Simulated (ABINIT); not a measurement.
ZrZn: density of states with LDA-VWN+U

The system is ZrZn.

```
Zr Zn
1.0
     3.27838    0.00000    0.00000
     0.00000    3.27838    0.00000
     0.00000    0.00000    3.27838
Zr Zn
1 1
Cartesian
  1.6392 1.6392 1.6392
  0.0000 0.0000 0.0000
```

The cell comes from a database or a generator and needn't be the stable form of this composition.

The cell isn't the ideal one: volume scaled by 0.96.

| Quantity | Value |
| --- | --- |
| Program | ABINIT 10.8.3 (patched build) |
| Task | density of states |
| Functional | LDA-VWN |
| Potentials or basis | JTH PAW LDA v2.0 |
| Cutoff | 408 eV |
| k mesh | 8 × 8 × 8 |
| Occupations | gaussian, width 0.136 eV |
| Spin | no spin polarisation |
| Hubbard terms | Zr d U = 3 eV |
| Start of the occupation matrix | random |
| Double counting (usepawu) | 1 |
| Occupation projector (dmatpuopt) | 2 |
| SCF steps with the typed occupation matrix (usedmatpu) | 5 |
| Most SCF steps | 100 |
| SCF threshold (tolvrs) | 1e-07 |
| k mesh for the DOS | 11 × 11 × 11 |
| Fine-grid cutoff | 816.342 eV |

```json
{
  "Band gap on the k mesh": "none (metal or under the smearing width)",
  "Valence electrons inside the program's atomic spheres": "Zr 8.97; Zn 10.96"
}
```

Levels at points of the mesh, in eV from the Fermi level:
```csv
k point,band 9,band 10,band 11,band 12,band 13,band 14,band 15,band 16
"(0.00, 0.00, 0.00)",-7.24,-7.24,-0.93,-0.93,3.95,3.95,3.95,5.37
"(0.50, 0.00, 0.00)",-7.20,-4.54,-4.45,-0.65,0.80,0.80,4.01,5.53
"(0.00, 0.50, 0.00)",-7.20,-4.54,-4.45,-0.65,0.80,0.80,4.01,5.53
"(0.50, 0.50, 0.00)",-7.00,-4.63,-0.50,-0.50,-0.48,2.37,2.37,5.32
"(0.00, 0.00, 0.50)",-7.20,-4.54,-4.45,-0.65,0.80,0.80,4.01,5.53
"(0.50, 0.00, 0.50)",-7.00,-4.63,-0.50,-0.50,-0.48,2.37,2.37,5.32
"(0.00, 0.50, 0.50)",-7.00,-4.63,-0.50,-0.50,-0.48,2.37,2.37,5.32
"(0.50, 0.50, 0.50)",-6.99,-2.92,-2.92,-2.92,0.16,5.48,5.48,5.82
```

Wall time 5.1 min on 1 thread of Arm Neoverse V1, with other jobs on the host, peak memory 0.23 GiB.

Caveat: the fixed-potential step kept the typed occupation matrix instead of the converged one, so its bands and densities of states are wrong and aren't listed; U without spin polarisation on a metal has little footing; the U is typed as a test and isn't derived for this compound.
